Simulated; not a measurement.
# Sn: response to strain, part 2 of 2

Aim: deform Sn (equal xx and yy strain of -3 %) and compute stress, forces and field gradients with LAPW, PAW and all-electron datasets made for the crystal.

DFT PBE; a database cell (COD). «Crystal datasets» are all-electron PAW datasets made for this crystal. The steps go on from the part before.

## 5. All-electron PAW on datasets made for the crystal

input.yaml reads:

```yaml
crystal:
  lattice:
    - [-2.8283745, 2.8283745, 1.59065]
    - [2.8283745, -2.8283745, 1.59065]
    - [2.8283745, 2.8283745, -1.59065]
  atoms:
    - { symbol: Sn, position: [0.0, 0.0, 0.0] }
    - { symbol: Sn, position: [0.75, 0.25, 0.5] }
kpoints:
  mp_grid: { grid: [15, 15, 15] }
scf:
  occupations: { method: fermi_dirac, width: 0.05 }
hamiltonian:
  xc: pbe
  pseudopotentials: { kind: all_electron, datasets: crystal }
output:
  forces: true
  stress: true
  eigenvalues: true
  efg: { contact_densities: true }
```

The run is started by

```
$ dft run input.yaml --threads 1 --pin off --max-ram 3072MiB --backend cpu --events-out ev --progress --plain --runs-dir out
```

Output:

```text
hamiltonian.pseudopotentials.datasets: crystal makes datasets for this crystal and solves the spheres of its atoms anew in each pass: cutoff 260.0 eV, the density's 1040.0 eV; for an error of 0.50 meV an atom under PBE, 1.0 meV for the cell; an energy difference from a run of another recipe may be off by several times the error for the cell, under r2SCAN by more, where some 0.1 meV an atom stays at smaller errors; Sn in spheres of 1.376 Å, 14 of its electrons in bands
band count auto-derived: 20 (N_el = 28.0; filled up to band 14; 18 by the electrons, moments and atoms)
Sn: output.efg is read without spin–orbit coupling, which moves field gradients at and beside such atoms by some per cent and up to a factor of two; PAW files take it under magnetization.noncollinear and magnetization.spin_orbit
Engine: dft
Pseudopotentials: kind: all_electron
Pseudopotential: Sn, paw, valence charge 14, recommended cutoff 260 eV (normal), Koelling and Harmon's equation, gaussian nucleus
Functional definition: PBE
  parameter kappa = 0.804
  parameter beta = 0.06672455060314922
  exchange = pbe_x(kappa = kappa, mu = beta*pi^2/3)
  correlation = pbe_c(beta = beta)
Crystal: 2 atoms, lattice volume = 50.899 Å³
Basis set: ecut = 260 eV, 493 PW (Γ), exchange–correlation on 48×48×48 points (8 copies of the dense FFT grid, shifted against one another)
Bands: 20, of which v1, the nominal top of the filled ones, is band 14 counted from 1 (13 counted from 0)
Symmetry: 16 space group operations
Space group: I41/amd (ITA 141), of the structure as read, at distance tolerance 3.7e-5 Å
k-points: 288 of 3375
Non-local potential: Sn, projectors of the file, l = 0: 1, l = 1: 1, l = 2: 2
PAW form: soft (Blöchl's): semilocal exchange-correlation on the pseudo side does not see the compensation charge
PAW one-centre angular grid: Sn, 590 points (default); XC on its mesh's 1863 points in the sphere
Initial density: superposition of atomic densities (neutral atoms: chi_scale 0, normalization atom)
Initial wavefunctions: pseudopotential atomic-orbital guess
Functional: x = pbe(κ = 0.804, μ = 0.2195149727645171), c = pbe(β = 0.06672455060314922)
iter 1 solved again at ethr=4.04e-4 eV; its pass at ethr=1.00e-1 eV (dr2=1.13e-1 eV) is discarded
SCF iter   1: F=—  HF=-336178.677131 eV  |F-HF|=—  |Δ(HF+E_count)|=         —  Δρ=1.58e-2  dr2=1.17e-1  ethr=4.04e-4  ⟨swp⟩=4.8  Hψ=33141  notcnv=0
preconditioner: auto → Kerker (q_TF=auto, 2.470 Å⁻¹)  [metal: Δε(μ)=0.020 eV  Ē_g=21.880 eV  σ=0.050 eV  W_gap=0.10  n_scr=16 (ndim 8)  ℏωp=27.5 eV  f_vac=0.000  D(μ)=0.89/eV (n_scr^D=4)]
SCF iter   2: F=—  HF=-336178.667892 eV  |F-HF|=—  |Δ(HF+E_count)|=   9.24e-3  Δρ=1.07e-2  dr2=5.46e-2  ethr=4.04e-4  ⟨swp⟩=2.1  Hψ=10060  notcnv=0  defer=16
iter 3 solved again at ethr=1.08e-5 eV; its pass at ethr=1.95e-4 eV (dr2=3.04e-3 eV) is discarded
SCF iter   3: F=—  HF=-336178.663074 eV  |F-HF|=—  |Δ(HF+E_count)|=   4.82e-3  Δρ=2.46e-3  dr2=2.95e-3  ethr=1.08e-5  ⟨swp⟩=2.0  Hψ=24437  notcnv=0  defer=11
SCF iter   4: F=—  HF=-336178.662544 eV  |F-HF|=—  |Δ(HF+E_count)|=   5.31e-4  Δρ=1.28e-3  dr2=7.97e-4  ethr=1.05e-5  ⟨swp⟩=2.0  Hψ=9873  notcnv=0  defer=11
SCF iter   5: F=—  HF=-336178.662526 eV  |F-HF|=—  |Δ(HF+E_count)|=   1.77e-5  Δρ=1.20e-4  dr2=5.23e-6  ethr=2.85e-6  ⟨swp⟩=3.1  Hψ=15622  notcnv=0  defer=8
SCF iter   6: F=—  HF=-336178.662529 eV  |F-HF|=—  |Δ(HF+E_count)|=   2.61e-6  Δρ=2.49e-5  dr2=3.58e-7  ethr=1.87e-8  ⟨swp⟩=3.0  Hψ=10938  notcnv=0  defer=2
SCF iter   7: F=-336178.662529 eV  HF=-336178.662529 eV  |F-HF|=3.32e-8  |Δ(HF+E_count)|=   9.97e-8  Δρ=8.38e-6  dr2=3.35e-8  ethr=1.28e-9  ⟨swp⟩=3.0  Hψ=13672  notcnv=0  defer=1
SCF 1 converged in 7 iterations: F = -336178.662530 eV  dr2 = 3.35e-8
  Residual-converged pass: ⟨swp⟩=3.0  Hψ=10282  notcnv=0  max |occ|·‖R‖ = 5.3e-6 eV (tolerance 5.3e-6 eV)  dr2=3.32e-8  dr2_onsite=5.24e-8  max |Δocc| = 2.4e-9
SCF converged after 7 iterations
Free energy (F): -336178.662530 eV
Harris-Foulkes:  -336178.662530 eV  (|F-HF|=3.32e-8)
Internal energy: -336178.655175 eV  (E = F + TS)
E sigma→0 (E₀):  -336178.658853 eV
Entropy (-TS):   -0.007354 eV (-3.677 meV/atom)
Past the cutoff: the bands carry plane waves up to 1.75 times it, of which those up to 1.5 times it add -0.000221 eV an atom, each by itself; the spheres take 0.000475 eV an atom off the energy for waves past 1.75 times it
By the cutoff:   a pressure is off by up to 0.008 GPa (1.2 times the spheres' own share and the shells' term, over an atom's volume, and 0.004 GPa: a bound that held against runs at twice the plane waves)
Past the cutoffs: a stress includes 0.0004 GPa for waves and charges beyond them, in addition to the slope of what the spheres take
In the spheres:  the bands' charges fall short by 7.5e-7 e at most (sound up to 1e-3)
Fermi energy:    14.874596 eV
--- Per-component energies (eV) ---
  The terms above E_closure are by the made datasets' own strengths, without shells solved beside the bands.
--- Forces (eV/Å), atoms counted from 1 ---
  atom   1  Sn    -0.00000000     0.00000000     0.00000000
  atom   2  Sn    -0.00000000    -0.00000000     0.00000000
  max |Σ_I F_I| component: 1.21e-17 eV/Å
--- Stress (GPa, compression-positive) ---
        8.079733       0.000000      -0.000000
        0.000000       8.079733       0.000000
       -0.000000       0.000000       4.755241
  P = ⅓ Tr σ = 6.9716 GPa (69.716 kbar)
--- PAW observables at the nuclei: V_zz in 10²¹ V/m², potentials from the cell's mean, atoms counted from 1 ---
  atom   1  Sn V_zz =    +5.983263   η = 0.0000   by run symmetry: allowed
            electrostatic potential = -8175.684931 V   contact ρ = 1236313.616867 e/Å³
  atom   2  Sn V_zz =    +5.983263   η = 0.0000   by run symmetry: allowed
            electrostatic potential = -8175.684931 V   contact ρ = 1236313.616867 e/Å³
--- Band table (eV; the first three rows and the last of 288) ---
  k-point 0: bands = ["-6.9085", "-6.7562", "-6.7558", "-6.6917", "-6.5516", "-6.5516", "-6.5351", "-6.5351", "-6.4154", "-6.2825", "3.2540", "11.7946", "12.8558", "12.8558", "17.8753", "21.6897", "21.7086", "21.7086"]
  k-point 1: bands = ["-6.9041", "-6.7574", "-6.7521", "-6.6958", "-6.5540", "-6.5477", "-6.5332", "-6.5331", "-6.4182", "-6.2871", "3.2974", "11.2255", "12.9078", "13.3322", "18.0831", "21.0990", "21.4650", "21.7030"]
  k-point 2: bands = ["-6.8911", "-6.7615", "-6.7403", "-6.7065", "-6.5613", "-6.5377", "-6.5282", "-6.5273", "-6.4266", "-6.3005", "3.4276", "10.3020", "13.0630", "13.9896", "18.6943", "20.2866", "20.8632", "21.5086"]
  k-point 287: bands = ["-6.7845", "-6.7842", "-6.5862", "-6.5675", "-6.5612", "-6.5569", "-6.5460", "-6.5317", "-6.5275", "-6.5246", "7.1486", "7.3321", "9.7436", "9.9291", "19.5537", "19.5559", "25.1047", "25.3020"]
```

Run time: 39 s. Hardware: 1 thread of Arm Neoverse V1, shared host; peak memory 0.81 GiB.

Result: pressure 6.97 GPa; no gap; Vzz Sn1 5.98 (η = 0.00) (10²¹ V/m²).

## 6. Side by side

Stress (GPa, compression positive):

```
          method    xx    yy    zz    yz    xz    xy
            LAPW  8.08  8.08  4.76  0.00  0.00  0.00
             PAW  8.08  8.08  4.76  0.00  0.00  0.00
crystal datasets  8.08  8.08  4.76  0.00  0.00  0.00
```

```
          method  pressure (GPa)  Vzz Sn1 (10²¹ V/m²)  SCF cycles, all passes
            LAPW            6.97                    –                       8
             PAW            6.97                 5.91                       6
crystal datasets            6.97                 5.98                       7
```

## 7. What came out

This closing draws on all 2 parts.

| quantity | value |
| --- | --- |
| pressure | LAPW 6.97, PAW 6.97, crystal datasets 6.97 GPa |
| largest shear or deviatoric stress (LAPW) | 2.22 GPa |

In words: The largest part of the stress beyond the pressure is 2.22 GPa in size, in the zz component; the atoms are carried along and not relaxed. No run of the undeformed cell stands beside it, so the pressure holds what the given cell had before the change. PAW: stress within 0.01 GPa of LAPW. Crystal datasets: stress within 0.01 GPa of LAPW.
